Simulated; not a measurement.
**VRu (P4/mmm): which electronic and magnetic state is lowest**

Aim: start VRu (P4/mmm) from several magnetic orders or shell fillings at one geometry and see which ends lowest.

Computed with an electronic-structure code (DFT PBE, scalar-relativistic, plane waves, PAW, unless a step's input says otherwise).

## 1. The structure to begin with

The structure is tetragonal, space group P4/mmm (No. 123). Conventional cell: a = 2.960 Å, b = 2.960 Å, c = 3.090 Å, α = 90.00°, β = 90.00°, γ = 90.00°. V (site symmetry 4/mmm) has 8 Ru at 2.60 Å and 6 V at 2.96 to 3.09 Å as nearest neighbours. Ru (site symmetry 4/mmm) has 8 V at 2.60 Å and 6 Ru at 2.96 to 3.09 Å as nearest neighbours.

Structure file:

```cif
data_structure
_symmetry_space_group_name_H-M 'P4/mmm'
_symmetry_Int_Tables_number 123
_cell_length_a 2.9600
_cell_length_b 2.9600
_cell_length_c 3.0900
_cell_angle_alpha 90.000
_cell_angle_beta 90.000
_cell_angle_gamma 90.000
_cell_volume 27.07
loop_
_atom_site_label
_atom_site_type_symbol
_atom_site_symmetry_multiplicity
_atom_site_Wyckoff_symbol
_atom_site_fract_x
_atom_site_fract_y
_atom_site_fract_z
_atom_site_occupancy
V1 V 1 d 0.50000 0.50000 0.50000 1
Ru1 Ru 1 a 0.00000 0.00000 0.00000 1
```

The cell is the deposited one, not relaxed. An earlier run on this cell at PBE gave 1.31 GPa at 13.537 Å³/atom (12×12×12 mesh), a metal on this mesh, moments in the atoms' spheres V 0.51 μB.

## 2. No spin polarisation

File input.yaml:

```yaml
crystal:
  lattice:
    - [2.9599983965, 0.0, 0.0]
    - [0.0, 2.9599983965, 0.0]
    - [0.0, 0.0, 3.089998326]
  atoms:
    - { symbol: V, position: [0.5, 0.5, 0.5] }
    - { symbol: Ru, position: [0.0, 0.0, 0.0] }
basis:
  ecutwfc: 420
  ecutrho_ratio: 4
kpoints:
  mp_grid: { grid: [12, 12, 12] }
hamiltonian:
  xc: pbe
scf:
  occupations: { method: gaussian, width: 0.05 }
output:
  forces: true
  stress: true
  eigenvalues: true
```

Command:

```
> dft run input.yaml --threads 4 --pin off --max-ram 9216MiB --backend cpu --events-out ev --progress --plain --runs-dir out
```

The log of the run, cut to the lines that bear on the results:

```text
Warning: RAYON_NUM_THREADS=4 ignored (pool sized by the plan → 4); use --threads N
[...]
Pseudopotentials: kind: paw
Pseudopotential: V, paw, valence charge 13, recommended cutoff 420 eV (normal), V.paw
Pseudopotential: Ru, paw, valence charge 16, recommended cutoff 420 eV (normal), Ru.paw
Functional definition: PBE
[...]
Crystal: 2 atoms, lattice volume = 27.073 Å³
Basis set: ecut = 420 eV, 511 PW (Γ), exchange–correlation on 40×40×48 points (8 copies of the dense FFT grid, shifted against one another)
Bands: 19, of which v1, the nominal top of the filled ones, is band 15 counted from 1 (14 counted from 0)
Symmetry: 16 space group operations
Space group: P4/mmm (ITA 123), of the structure as read, at distance tolerance 3.0e-5 Å
k-points: 196 of 1728
[...]
SCF iter   1: F=—  HF=-8791.539279 eV  |F-HF|=—  |Δ(HF+E_count)|=         —  Δρ=5.98e-3  dr2=2.71e-3  ethr=1.77e-3  ⟨swp⟩=5.0  Hψ=14883  notcnv=0
[...]
SCF iter   6: F=-8791.539585 eV  HF=-8791.539585 eV  |F-HF|=1.58e-8  |Δ(HF+E_count)|=   2.38e-9  Δρ=9.29e-6  dr2=2.22e-8  ethr=2.58e-10  ⟨swp⟩=3.4  Hψ=13643  notcnv=0
[...]
SCF converged after 6 iterations
Free energy (F): -8791.539585 eV
[...]
E sigma→0 (E₀):  -8791.537313 eV
Entropy (-TS):   -0.004544 eV (-2.272 meV/atom)
Fermi energy:    20.681812 eV
[...]
--- Forces (eV/Å), atoms counted from 1 ---
  atom   1  V      0.00000000    -0.00000000    -0.00000000
  atom   2  Ru    -0.00000000     0.00000000     0.00000000
[...]
--- Stress (GPa, compression-positive) ---
        1.748234      -0.000000       0.000000
       -0.000000       1.748234      -0.000000
        0.000000      -0.000000      -1.419154
  P = ⅓ Tr σ = 0.6924 GPa (6.924 kbar)
--- Band table (eV; the first three rows and the last of 196) ---
  k-point 0: bands = ["-52.5301", "-44.1535", "-22.5160", "-22.4341", "-22.4341", "-17.9008", "-17.8768", "-17.8768", "12.7251", "15.0153", "15.1075", "18.4964", "18.4964", "18.8785", "21.1105", "21.5311", "22.8290", "22.9258", "22.9258"]
[...]
```

It took 1.1 s on 4 threads of Arm Neoverse V2, shared host; peak memory 0.36 GiB.

Read off: volume 13.537 Å³/atom, pressure 0.69 GPa, a metal on this mesh.

## 3. Antiferromagnetic, doubled cell, propagation vector (0, 0, 1/2)

File input.yaml:

```yaml
crystal:
  lattice:
    - [2.9599983965, 0.0, 0.0]
    - [0.0, 2.9599983965, 0.0]
    - [0.0, 0.0, 6.179996652]
  atoms:
    - { symbol: V, position: [0.5, 0.5, 0.25], spin: 1.0 }
    - { symbol: Ru, position: [0.0, 0.0, 0.0] }
    - { symbol: V, position: [0.5, 0.5, 0.75], spin: -1.0 }
    - { symbol: Ru, position: [0.0, 0.0, 0.5] }
basis:
  ecutwfc: 420
  ecutrho_ratio: 4
kpoints:
  mp_grid: { grid: [12, 12, 6] }
hamiltonian:
  xc: pbe
scf:
  occupations: { method: gaussian, width: 0.05 }
output:
  forces: true
  stress: true
  eigenvalues: true
  populations: true
  write_density: true
  write_potential: true
  elf: true
  volumetric_format: npy
magnetization:
  spin_polarized: true
```

Command:

```
> dft run input.yaml --threads 4 --pin off --max-ram 9216MiB --backend cpu --events-out ev --progress --plain --runs-dir out
```

The log of the run, cut to the lines that bear on the results:

```text
Warning: RAYON_NUM_THREADS=4 ignored (pool sized by the plan → 4); use --threads N
[...]
Pseudopotentials: kind: paw
Pseudopotential: V, paw, valence charge 13, recommended cutoff 420 eV (normal), V.paw
Pseudopotential: Ru, paw, valence charge 16, recommended cutoff 420 eV (normal), Ru.paw
Functional definition: PBE
[...]
Crystal: 4 atoms, lattice volume = 54.147 Å³
Basis set: ecut = 420 eV, 1041 PW (Γ), exchange–correlation on 40×40×90 points (8 copies of the dense FFT grid, shifted against one another)
Bands: 36, of which v1, the nominal top of the filled ones, is band 29 counted from 1 (28 counted from 0)
Symmetry: 16 space group operations
Space group: P4/mmm (ITA 123), of the structure as read, at distance tolerance 3.8e-5 Å
Magnetic group: BNS 123.348 (UNI 1008), of the structure as read, at distance tolerance 3.8e-5 Å
k-points: 112 of 864
[...]
Starting moments: Σ|m| = 2 μB on 2 of 4 sites
[...]
Free energy (F): -17583.079544 eV
[...]
E sigma→0 (E₀):  -17583.075830 eV
Entropy (-TS):   -0.007427 eV (-1.857 meV/atom)
Fermi energy:    20.687062 eV
[...]
--- Forces (eV/Å), atoms counted from 1 ---
  atom   1  V      0.00000000    -0.00000000    -0.00000000
  atom   2  Ru    -0.00000000     0.00000000     0.00000605
  atom   3  V      0.00000000    -0.00000000     0.00000000
  atom   4  Ru     0.00000000     0.00000000    -0.00000605
[...]
--- Stress (GPa, compression-positive) ---
        1.948967      -0.000000      -0.000000
       -0.000000       1.948967       0.000000
       -0.000000       0.000000      -1.403863
  P = ⅓ Tr σ = 0.8314 GPa (8.314 kbar)
--- Band table (eV; the first three rows and the last of 224) ---
[...]
--- Löwdin populations: 4 sites ---
  site symbol       q [e]    m [muB]
     0      V     12.6158     0.2659
     1     Ru     16.1386     0.0000
     2      V     12.6158    -0.2660
     3     Ru     16.1386     0.0000
  spilling = 0.008468 (of n_electrons = 58.000000)
```

It took 11 s on 4 threads of Arm Neoverse V2, shared host; peak memory 0.61 GiB.

Read off: volume 13.537 Å³/atom, pressure 0.83 GPa, a metal on this mesh, moments in the atoms' spheres V 0.23, -0.23 μB.

Spin moments on the atoms, as numbers (put along z; the direction is arbitrary without spin–orbit coupling):

```
atom  x (μB)  y (μB)  z (μB)
  V1    0.00    0.00    0.23
  V3    0.00    0.00   -0.23
```

Density in a lattice plane of the grid's cell (edges 2.96 and 6.18 Å, at 0.000 of the third edge), which holds Ru.

Ten even steps from '0' (0.23 e/Å³) to '9' (10.11 e/Å³):
```
874100000147
331000000013
000000000000
000000000000
000000000000
000000000000
000000000000
431000000013
874100000147
995200000259
874100000147
431000000013
000000000000
000000000000
000000000000
000000000000
000000000000
331000000013
874100000147
996200000269
```
Columns run along the first of these edges and rows up along the second, over one cell in 12 and 20 even steps from the bottom left corner. Atoms in the plane (fractional): Ru at (0.00, 0.00), Ru at (0.00, 0.50).

ELF in the same plane.

Ten even steps from '0' (0.14) to '9' (0.64):
```
699512421599
887324542378
222235553222
123444444432
445554345554
123444444432
222235553222
886324542368
799512421599
169612421696
799512421599
886324542368
222235553222
123444444432
445554345554
123444444432
222235553222
887324542378
699512421599
059612421695
```
Columns run along the first of these edges and rows up along the second, over one cell in 12 and 20 even steps from the bottom left corner. Atoms in the plane (fractional): Ru at (0.00, 0.00), Ru at (0.00, 0.50).

Both are smooth fields of the valence electrons: close to the nuclei they are not physical.

Spin density (up less down) in a lattice plane of the grid's cell (edges 2.96 and 6.18 Å, at 0.000 of the third edge), which holds Ru.

Ten even steps from '0' (-0.01 e/Å³) to '9' (0.01 e/Å³):
```
655666666655
866665556666
665543334556
655431113455
665420002456
665431113456
665543334556
866665556666
645766666754
544455555444
354233333245
133334443333
334456665443
334568886543
334579997543
344568886544
334456665443
133334443333
344333333344
444445554444
```
Columns run along the first of these edges and rows up along the second, over one cell in 12 and 20 even steps from the bottom left corner. Atoms in the plane (fractional): Ru at (0.00, 0.00), Ru at (0.00, 0.50).

ELF in the plane through atom 1 (V) and two of its nearest Ru neighbours, 7.2 Å on a side, that atom in the middle and its first bond to the right.

Ten even steps from ' ' (0.13) to '@' (0.75):
```
......::::::::::::::::::----::::::......::::::::::
--::    ----::--****--....----  ..----    ::--::::
@@@@**....::--##%%####**::::....##@@@@%%::  ::::**
@@@@@@::..::==%%**..**%%==::..--@@@@@@@@++  ::--%%
@@@@**  ..::::++##%%%%**::::....**@@@@##::  ::::==
::::  ..----....--++==::::--::    ..::..  ::==::..
..::::::::::----::::::::....::--::..::::::::::----
::::==**==....----..  ::::..  ..----::--++++::..::
::++%%%%####--::::  ++@@@@@@==  ::::==##%%%%##==::
--####::==%%**::....##@@@@@@%%....::**%%==::##%%--
::++##%%%%%%==::::  ==@@@@@@++  ::::--####%%%%++::
::..::++++--::----..  ..--::  ..----....==**==::::
----::::::::::..::--::....::::::::----::::::::::..
..::==::  ..::..    ----::::==++--....----..  ::::
==::::  ::##@@@@**....::::**%%%%##**::::....**@@@@
##--::  ++@@@@@@@@--..::==%%**..**%%==::..::@@@@@@
**::::  ::%%@@@@##::..::::**####%%##--::....**@@@@
::::--::    ----..  ----....--**++--::----    ::--
::::::--::......::::::----::::::::::::::::::......
```
Atoms in the plane (Å from the middle): V (3.5, -2.4), V (1.7, 2.4), V (0.0, 0.0), Ru (2.6, 0.0), V (-1.7, -2.4), Ru (0.9, -2.4), V (-3.5, 2.4), Ru (-0.9, 2.4), Ru (-2.6, 0.0).

[end of part 1 of 2]
